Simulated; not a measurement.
# Sb: energy and pressure over a range of volumes, part 2 of 2

Aim: scale the cell of Sb up and down at fixed shape and fractional positions, and get the equilibrium volume and bulk modulus with LAPW, PAW and all-electron datasets made for the crystal.

DFT PBE; a database cell (COD). «Crystal datasets» are all-electron PAW datasets made for this crystal. Earlier steps stand in the parts before.

## Step 10: Volume × 1.05, PAW

input.yaml

```yaml
crystal:
  lattice:
    - [-1.529676517, 1.529676517, 2.5206629649]
    - [1.529676517, -1.529676517, 2.5206629649]
    - [1.529676517, 1.529676517, -2.5206629649]
  atoms:
    - { symbol: Sb, position: [0.0, 0.0, 0.0] }
kpoints:
  mp_grid: { grid: [19, 19, 19] }
scf:
  occupations: { method: fermi_dirac, width: 0.05 }
hamiltonian:
  xc: pbe
  pseudopotentials: { kind: paw }
output:
  forces: true
  stress: true
  eigenvalues: true
  efg: { contact_densities: true }
  write_density: true
  write_potential: true
  elf: true
  volumetric_format: npy
```

The run is started by

```console
$ dft run input.yaml --threads 1 --pin off --max-ram 3072MiB --backend cpu --events-out ev --progress --plain --runs-dir out
```

What it wrote (excerpt; [...] marks lines left out):

```text
Sb: output.efg is read without spin–orbit coupling, which moves field gradients at and beside such atoms by some per cent and up to a factor of two; PAW files take it under magnetization.noncollinear and magnetization.spin_orbit
[...]
Pseudopotentials: kind: paw
Pseudopotential: Sb, paw, valence charge 15, recommended cutoff 420 eV (normal)
Functional definition: PBE
[...]
Crystal: 1 atoms, lattice volume = 23.593 Å³
Basis set: ecut = 420 eV, 469 PW (Γ), exchange–correlation on 48×48×48 points (8 copies of the dense FFT grid, shifted against one another)
Bands: 12, of which v1, the nominal top of the filled ones, is band 8 counted from 1 (7 counted from 0)
Symmetry: 16 space group operations
Space group: I4/mmm (ITA 139), of the structure as read, at distance tolerance 2.9e-5 Å
k-points: 550 of 6859
[...]
SCF converged after 6 iterations
Free energy (F): -6484.043189 eV
[...]
E sigma→0 (E₀):  -6484.040776 eV
Entropy (-TS):   -0.004825 eV (-4.825 meV/atom)
Fermi energy:    13.998057 eV
[...]
--- Forces (eV/Å), atoms counted from 1 ---
  atom   1  Sb     0.00000000     0.00000000     0.00000000
[...]
--- Stress (GPa, compression-positive) ---
       13.598984      -0.000000      -0.000000
       -0.000000      13.598984      -0.000000
        0.000000       0.000000      12.337220
  P = ⅓ Tr σ = 13.1784 GPa (131.784 kbar)
--- PAW observables at the nuclei: V_zz in 10²¹ V/m², potentials from the cell's mean, atoms counted from 1 ---
  atom   1  Sb V_zz =    +3.931938   η = 0.0000   by run symmetry: allowed
            electrostatic potential = -8414.411508 V   contact ρ = 1350143.095776 e/Å³
--- Band table (eV; the first three rows and the last of 550) ---
  k-point 0: bands = ["-15.5304", "-15.4530", "-15.4302", "-15.4302", "-15.3558", "-0.1073", "20.0133", "20.3324", "20.3324", "24.3465", "24.5805", "25.6481"]
[...]
```

It took 8.2 s on 1 thread of Intel Xeon Platinum 8488C (Sapphire Rapids), shared host; peak memory 0.5 GiB.

Read from it: pressure 13.18 GPa; no gap; Vzz Sb 3.93 (η = 0.00) (10²¹ V/m²).

## Step 11: Volume × 1.05, crystal datasets

input.yaml, as its differences from that of step 10:

```diff
@@ -13,3 +13,3 @@
   xc: pbe
-  pseudopotentials: { kind: paw }
+  pseudopotentials: { kind: all_electron, datasets: crystal }
 output:
@@ -19,5 +19 @@
   efg: { contact_densities: true }
-  write_density: true
-  write_potential: true
-  elf: true
-  volumetric_format: npy
```

The run is started by

```console
$ dft run input.yaml --threads 1 --pin off --max-ram 3072MiB --backend cpu --events-out ev --progress --plain --runs-dir out
```

What it wrote (excerpt; [...] marks lines left out):

```text
[...]
Sb: output.efg is read without spin–orbit coupling, which moves field gradients at and beside such atoms by some per cent and up to a factor of two; PAW files take it under magnetization.noncollinear and magnetization.spin_orbit
[...]
[... 1 set-up line as earlier in the session ...]
Pseudopotential: Sb, paw, valence charge 15, recommended cutoff 180 eV (normal), Koelling and Harmon's equation, gaussian nucleus
[... 1 set-up line as earlier in the session ...]
[...]
Crystal: 1 atoms, lattice volume = 23.593 Å³
Basis set: ecut = 180 eV, 129 PW (Γ), exchange–correlation on 30×30×30 points (8 copies of the dense FFT grid, shifted against one another)
Bands: 7, of which v1, the nominal top of the filled ones, is band 3 counted from 1 (2 counted from 0)
[... 2 set-up lines as earlier in the session ...]
k-points: 550 of 6859
[...]
Fermi energy:    17.370472 eV
[...]
  The terms above E_closure are by the made datasets' own strengths, without shells solved beside the bands.
--- Forces (eV/Å), atoms counted from 1 ---
  atom   1  Sb     0.00000000     0.00000000    -0.00000000
[...]
--- Stress (GPa, compression-positive) ---
       13.602478       0.000000       0.000000
        0.000000      13.602478      -0.000000
        0.000000       0.000000      12.333436
  P = ⅓ Tr σ = 13.1795 GPa (131.795 kbar)
  It holds what live shells' own plane waves past their cutoff add
--- PAW observables at the nuclei: V_zz in 10²¹ V/m², potentials from the cell's mean, atoms counted from 1 ---
  atom   1  Sb V_zz =    +4.051798   η = 0.0000   by run symmetry: allowed
            electrostatic potential = -8414.337788 V   contact ρ = 1350028.071899 e/Å³
--- Band table (eV; the first three rows and the last of 550) ---
  k-point 0: bands = ["3.2674", "23.3828", "23.7006", "23.7006", "27.7125"]
[...]
```

It took 10 s on 1 thread of Intel Xeon Platinum 8488C (Sapphire Rapids), shared host; peak memory 0.49 GiB.

Result: pressure 13.18 GPa; no gap; Vzz Sb 4.05 (η = 0.00) (10²¹ V/m²).

## Step 12: Fits

The rows at scale 1 come from earlier runs of the unscaled cell with the same settings.

```
          method  volume (Å³/atom)  F above the lowest (meV/atom)  pressure (GPa)  Vzz Sb (10²¹ V/m²)
            LAPW            21.346                          274.0           27.05                   –
            LAPW            21.907                          186.5           22.91                   –
            LAPW            22.469                          112.8           19.25                   –
            LAPW            23.031                           51.1           16.02                   –
            LAPW            23.593                            0.0           13.18                   –
             PAW            21.346                          274.0           27.05                3.63
             PAW            21.907                          186.5           22.91                3.75
             PAW            22.469                          112.8           19.25                3.84
             PAW            23.031                           51.1           16.02                3.89
             PAW            23.593                            0.0           13.18                3.93
crystal datasets            21.346                              –           27.05                3.75
crystal datasets            22.469                              –           19.25                3.96
crystal datasets            23.593                              –           13.18                4.05
```

## Step 13: Outcome

What follows sums up all 2 parts.

```
                        quantity      value
pressure at 21.35 Å³/atom (LAPW)  27.05 GPa
pressure at 23.59 Å³/atom (LAPW)  13.18 GPa
```

In words: Over this range the mean stiffness −dP/dlnV is 139 GPa by LAPW; the pressure keeps one sign, so equilibrium lies outside the range. No thermal or zero-point expansion is included. Spin-orbit coupling is left out, though the cell holds Sb; in elements this heavy it can shift bands and gaps by tenths of an eV.
